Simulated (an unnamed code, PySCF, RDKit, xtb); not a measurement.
# C2H3I: a search for the lowest isomer, part 2 of 2

Only the formula C2H3I is given. Aim: find the structure of lowest free energy at 298.15 K, then its properties.

xtb, the unnamed code and PySCF; isolated molecules.

## Step 13: Frequencies after a tight-binding relaxation (GFN2-xTB)

start.xyz reads:

```xyz
6
c045a
C      0.742267    -1.112324     0.753155
C      1.017086    -1.570904     1.959602
I      0.830065    -0.440375     3.693368
H      0.395005    -0.102225     0.574645
H      0.864276    -1.762694    -0.107431
H      1.364576    -2.577787     2.151452
```

The run is started by

```
$ xtb start.xyz --gfn 2 --ohess tight
```

The log of the run, shortened:

```text
* xtb version 6.7.1
[...]
          :  # basis functions                  21          :
[...]
          :  # electrons                        18          :
[...]
          :  Hamiltonian                  GFN2-xTB          :
[...]
          :  net charge                          0          :
          :  unpaired electrons                  0          :
[...]
   *** convergence criteria satisfied after 12 iterations ***
[...]
   *** GEOMETRY OPTIMIZATION CONVERGED AFTER 9 ITERATIONS ***
[...]
   *** convergence criteria satisfied after 3 iterations ***
[...]
         ::                     SUMMARY                     ::
         :::::::::::::::::::::::::::::::::::::::::::::::::::::
         :: total energy              -9.578464562795 Eh    ::
         :: gradient norm              0.000163213684 Eh/a0 ::
         :: HOMO-LUMO gap              4.424022699728 eV    ::
         ::.................................................::
         :: SCC energy                -9.697236739683 Eh    ::
         :: -> isotropic ES            0.002887323594 Eh    ::
         :: -> anisotropic ES          0.000426625395 Eh    ::
         :: -> anisotropic XC          0.005772892956 Eh    ::
         :: -> dispersion             -0.002960042068 Eh    ::
         :: repulsion energy           0.118772176888 Eh    ::
         :: add. restraining           0.000000000000 Eh    ::
         :: total charge              -0.000000000000 e     ::
         :::::::::::::::::::::::::::::::::::::::::::::::::::::
[...]
         9        2.0000           -0.4061113             -11.0509 (HOMO)
        10                         -0.2435317              -6.6268 (LUMO)
[...]
     #   Z          covCN         q      C6AA      α(0)
     1   6 C        2.972    -0.082    30.037     8.990
     2   6 C        2.866     0.022    27.520     8.599
     3  53 I        1.104    -0.124   381.124    33.701
     4   1 H        0.926     0.066     2.128     2.281
     5   1 H        0.926     0.058     2.218     2.329
     6   1 H        0.931     0.059     2.206     2.322
[...]
          | TOTAL ENERGY               -9.578464562804 Eh   |
          | TOTAL ENTHALPY             -9.532996807126 Eh   |
          | TOTAL FREE ENERGY          -9.565175227149 Eh   |
          | GRADIENT NORM               0.000163369324 Eh/α |
[...]
```

## Step 14: Electronic excitations (TD-CAM-B3LYP/def2-SVPD)

An in-house driver calls PySCF's response routines at TD-CAM-B3LYP/def2-SVPD; it has no typed input.

The log of the run:

```text
coarse grid: 25808 points
cycle   1  E = -373.5384628636  dE = -2.934e+01  |g| = 3.136e+00  |ddm| = 1.493e+01
cycle   2  E = -369.1169690618  dE =  4.421e+00  |g| = 3.837e+00  |ddm| = 2.308e+01
cycle   3  E = -374.8070882801  dE = -5.690e+00  |g| = 1.361e+00  |ddm| = 1.900e+01
cycle   4  E = -375.5344067356  dE = -7.273e-01  |g| = 4.103e-01  |ddm| = 2.388e+00
cycle   5  E = -375.5764238097  dE = -4.202e-02  |g| = 1.411e-01  |ddm| = 7.986e-01
cycle   6  E = -375.5817424903  dE = -5.319e-03  |g| = 6.304e-02  |ddm| = 3.187e-01
cycle   7  E = -375.5827439693  dE = -1.001e-03  |g| = 2.383e-02  |ddm| = 1.121e-01
cycle   8  E = -375.5829416390  dE = -1.977e-04  |g| = 3.351e-03  |ddm| = 4.658e-02
cycle   9  E = -375.5829463921  dE = -4.753e-06  |g| = 9.544e-04  |ddm| = 9.312e-03
final grid: 52576 points
cycle  10  E = -375.5829418896  dE = -3.774e-07  |g| = 7.015e-04  |ddm| = 3.050e-03
cycle  11  E = -375.5829418963  dE = -6.693e-09  |g| = 8.278e-04  |ddm| = 1.815e-03
cycle  12  E = -375.5829420643  dE = -1.680e-07  |g| = 8.444e-05  |ddm| = 8.772e-04
cycle  13  E = -375.5829420677  dE = -3.433e-09  |g| = 5.247e-05  |ddm| = 2.059e-04
cycle  14  E = -375.5829420690  dE = -1.275e-09  |g| = 1.563e-05  |ddm| = 1.227e-04
cycle  15  E = -375.5829420691  dE = -1.070e-10  |g| = 1.568e-06  |ddm| = 5.627e-05
converged SCF energy = -375.5829420691

Static polarisability (au): isotropic 59.982, principal 45.819 52.756 81.371

Singlet excitations
state   eV       nm        f      main configurations
  1   4.8999    253.0   0.00004   H->L 0.93
  2   5.3486    231.8   0.00052   H-1->L 0.94
  3   6.0738    204.1   0.16935   H->L+1 0.96
  4   6.1505    201.6   0.00133   H-1->L+1 0.99
  5   6.7471    183.8   0.04231   H->L+2 0.90
  6   7.2055    172.1   0.12066   H-1->L+2 0.83
  7   7.2124    171.9   0.00005   H-2->L 0.48, H->L+3 0.37
  8   7.3259    169.2   0.00708   H->L+3 0.51, H-2->L 0.39

Triplet excitations (Tamm-Dancoff, eV): 4.1460 4.3777 4.6882
```

The roots found:

```csv
excited state,energy (eV),strength
1,4.900,0.0000
2,5.349,0.0005
3,6.074,0.1694
4,6.151,0.0013
5,6.747,0.0423
6,7.205,0.1207
7,7.212,0.0001
8,7.326,0.0071
```

## Step 15: The cation at the same geometry (PBE0/def2-TZVPD)

input.yaml reads:

```yaml
basis:
  gaussian: {orbitals: def2-TZVPD}
crystal:
  periodic: [false, false, false]
  atoms:
    - symbol: C
      position_ang: [0.742267, -1.112324, 0.753155]
    - symbol: C
      position_ang: [1.017086, -1.570904, 1.959602]
    - symbol: I
      position_ang: [0.830065, -0.440375, 3.693368]
    - symbol: H
      position_ang: [0.395005, -0.102225, 0.574645]
    - symbol: H
      position_ang: [0.864276, -1.762694, -0.107431]
    - symbol: H
      position_ang: [1.364576, -2.577787, 2.151452]
hamiltonian: {xc: {name: PBE0}}
total_charge: 1
magnetization: {spin_polarized: true, initial_magnetization: 1}
```

The run is started by

```
$ dft run input.yaml --threads 2 --pin off --max-ram 4350MiB --events-out events.jsonl --progress --plain --runs-dir runs
```

The log of the run:

```text
Warning: RAYON_NUM_THREADS=2 ignored (pool sized by the plan → 2); use --threads N
[... 2 set-up lines as earlier in the session ...]
  parameter a = 0.25
  parameter kappa = 0.804
  parameter beta = 0.06672455060314922
  exchange = (1 - a)*pbe_x(kappa = kappa, mu = beta*pi^2/3) + a*exact_x
  correlation = pbe_c(beta = beta)
960 factors; their error is unknown
mean field evaluation 1: about -10182.4719 eV, gradient 7.5e1 eV
mean field evaluation 2: about -9985.5818 eV, gradient 1.6e2 eV
mean field evaluation 4: about -10211.3469 eV, gradient 8.1e0 eV
mean field evaluation 8: about -10211.5268 eV, gradient 1.3e-1 eV
mean field evaluation 16: about -10211.7568 eV, gradient 2.5e-2 eV
mean field evaluation 32: about -10212.3591 eV, gradient 2.0e0 eV
mean field -10212.38390832 eV, -375.2981864282 hartree, gradient 2.0e-5 eV, S^2 0.762685; 2 other end points of the search recorded, 0 dependent functions left out
reference -10212.38393359 eV, -375.2981873571 hartree; 20, 19 occupied and 140, 141 virtual orbitals, 960 factors
Total energy: -10212.38393359 eV, -375.2981873571 hartree
```

Run time: 15 s. Hardware: 2 threads of Intel Xeon at 2.50GHz (Skylake/Cascade Lake), shared host.

Difference from the parent: 9.22 eV.

## Step 16: The anion at the same geometry (PBE0/def2-TZVPD)

input.yaml reads:

```yaml
crystal:
  periodic: [false, false, false]
  atoms:
    - {symbol: C, position_ang: [0.742267, -1.112324, 0.753155]}
    - {symbol: C, position_ang: [1.017086, -1.570904, 1.959602]}
    - {symbol: I, position_ang: [0.830065, -0.440375, 3.693368]}
    - {symbol: H, position_ang: [0.395005, -0.102225, 0.574645]}
    - {symbol: H, position_ang: [0.864276, -1.762694, -0.107431]}
    - {symbol: H, position_ang: [1.364576, -2.577787, 2.151452]}
basis:
  gaussian:
    orbitals: def2-TZVPD
total_charge: -1
magnetization:
  spin_polarized: true
  initial_magnetization: 1
hamiltonian:
  xc: pbe0
scf:
  lower_state_search: "off"
```

The run is started by

```
$ dft run input.yaml --threads 2 --pin off --max-ram 4350MiB --events-out events.jsonl --progress --plain --runs-dir runs
```

The log of the run, shortened:

```text
Warning: RAYON_NUM_THREADS=2 ignored (pool sized by the plan → 2); use --threads N
[... 2 set-up lines as earlier in the session ...]
[...]
960 factors; their error is unknown
[...]
mean field -10221.02683063 eV, -375.6158079647 hartree, gradient 2.8e-6 eV, S^2 0.752143; 0 other end points of the search recorded, 0 dependent functions left out
reference -10221.02686707 eV, -375.6158093039 hartree; 21, 20 occupied and 139, 140 virtual orbitals, 960 factors
Total energy: -10221.02686707 eV, -375.6158093039 hartree
Checks for a lower state left out: stability, starts, cluster_reference, orbital_swaps, neighbouring_geometries, increment
```

It took 7.8 s on 2 threads of Intel Xeon at 2.50GHz (Skylake/Cascade Lake), shared host.

Parent less the species with the added electron: -0.58 eV. The extra electron isn't bound at this geometry, so the number measures the basis, not the molecule.

## Step 17: The triplet at the same geometry (PBE0/def2-TZVPD)

input.yaml reads:

```yaml
crystal:
  periodic: [false, false, false]
  atoms:
    - symbol: C
      position_ang: [0.742267, -1.112324, 0.753155]
    - symbol: C
      position_ang: [1.017086, -1.570904, 1.959602]
    - symbol: I
      position_ang: [0.830065, -0.440375, 3.693368]
    - symbol: H
      position_ang: [0.395005, -0.102225, 0.574645]
    - symbol: H
      position_ang: [0.864276, -1.762694, -0.107431]
    - symbol: H
      position_ang: [1.364576, -2.577787, 2.151452]
basis:
  gaussian:
    orbitals: def2-TZVPD
hamiltonian:
  xc: {name: PBE0}
magnetization:
  spin_polarized: true
  initial_magnetization: 2
```

The run is started by

```
$ dft run input.yaml --threads 2 --pin off --max-ram 4350MiB --events-out events.jsonl --progress --plain --runs-dir runs
```

The log of the run, shortened:

```text
Warning: RAYON_NUM_THREADS=2 ignored (pool sized by the plan → 2); use --threads N
[... 7 set-up lines as earlier in the session ...]
960 factors; their error is unknown
mean field evaluation 1: about -10198.6662 eV, gradient 5.6e1 eV
mean field evaluation 2: about -10081.8374 eV, gradient 1.4e2 eV
mean field evaluation 4: about -10217.0424 eV, gradient 9.3e0 eV
mean field evaluation 8: about -10217.3398 eV, gradient 1.3e-1 eV
mean field evaluation 16: about -10217.5708 eV, gradient 4.3e-3 eV
mean field evaluation 32: about -10217.3766 eV, gradient 9.1e-1 eV
mean field -10217.57081115 eV, -375.4888015915 hartree, gradient 2.4e-5 eV, S^2 2.010672; 2 other end points of the search recorded, 0 dependent functions left out
reference -10217.57084950 eV, -375.4888030008 hartree; 21, 19 occupied and 139, 141 virtual orbitals, 960 factors
Total energy: -10217.57084950 eV, -375.4888030008 hartree
```

Wall time 11 s (2 threads of Intel Xeon at 2.50GHz (Skylake/Cascade Lake), shared host).

It lies 4.03 eV above the singlet.

## Step 18: Stability of the closed-shell solution (PBE0/def2-SVP)

input.xyz reads:

```xyz
6

C      0.742267    -1.112324     0.753155
C      1.017086    -1.570904     1.959602
I      0.830065    -0.440375     3.693368
H      0.395005    -0.102225     0.574645
H      0.864276    -1.762694    -0.107431
H      1.364576    -2.577787     2.151452
```

job.py reads:

```python
# C=CI
from pyscf import gto, dft

molecule = gto.M(
    atom='input.xyz',
    max_memory=3100,
    basis='def2-svp',
    charge=0,
    spin=0,
    ecp={'I': 'def2-svp'},
    verbose=3,
)

mf = dft.RKS(molecule, xc='pbe0')
mf = mf.density_fit(auxbasis='def2-universal-jkfit')
mf.max_cycle = 100
mf.grids.level = 3
mf.kernel()
if not mf.converged:
    mf = mf.newton().run(mf.mo_coeff, mf.mo_occ)

energy = mf.e_tot
print('Final energy', energy)
mo_i, mo_e, stable_i, stable_e = mf.stability(internal=True, external=True, return_status=True)
print('stable: internal', stable_i, 'external', stable_e)
```

The run is started by

```
$ OMP_NUM_THREADS=2 python job.py
```

The log of the run:

```text
converged SCF energy = -375.539714433499
Final energy -375.5397144334994
<class 'pyscf.df.df_jk.DFRKS'> wavefunction is stable in the internal stability analysis
<class 'pyscf.df.df_jk.DFRKS'> wavefunction is stable in the real -> complex stability analysis
<class 'pyscf.df.df_jk.DFRKS'> wavefunction is stable in the RHF/RKS -> UHF/UKS stability analysis
stable: internal True external True
```

## Step 19: Outcome

This closing draws on all 2 parts.

| quantity | value |
| --- | --- |
| lowest structure found | C=CI, singlet, Cs |
| next finalist | C[C]I, singlet, 57.4 kcal/mol higher in G |
| share at equilibrium, among the finalists | 100.0 % |
| funnel | 15 starts, 8 minima at GFN2-xTB, 7 screening runs, 3 relaxed, 3 ranked |
| harmonic wavenumbers, lowest and highest (PBE0-D4/def2-TZVP) | 312 and 3250 cm⁻¹ |
| rotational constants, same geometry | 1.802, 0.1092, 0.1029 cm⁻¹ |
| dipole moment (PBE0/def2-TZVPD) | 1.31 D |
| HOMO energy (PBE0/def2-TZVPD) | -7.10 eV |
| LUMO energy (PBE0/def2-TZVPD) | -0.74 eV |
| HOMO–LUMO gap (PBE0/def2-TZVPD) | 6.36 eV |
| lowest excitation (TD-CAM-B3LYP/def2-SVPD) | 4.90 eV (f = 0.000) |
| lowest triplet excitation, same level, Tamm-Dancoff | 4.15 eV |
| vertical ionisation energy | 9.22 eV |
| vertical electron affinity | -0.58 eV (unbound: the value depends on the basis) |
| vertical triplet less singlet | +4.03 eV |

What this shows: The search ends on `C=CI`. Among the finalists first place is clear (57.4 kcal/mol); structures outside the list aren't covered. HF/STO-3G, r2SCAN-D4/def2-SVP, PBE0-D4/def2-TZVP, HF/def2-TZVPP and MP2/def2-TZVPP already put its bonding pattern lowest among the structures in one piece. Spin-orbit coupling, which matters for elements this heavy, is left out. A measured dipole moment is 1.311 D (NIST CCCBDB Release 22 (SRD 101), experimental dipoles). The calculated dipole moment of 1.31 D is off by +0.00 D. Lowest found is not proven lowest: the search is finite, and each finalist counts with one conformer. Patterns outside the rules of the enumeration were met only by chance.
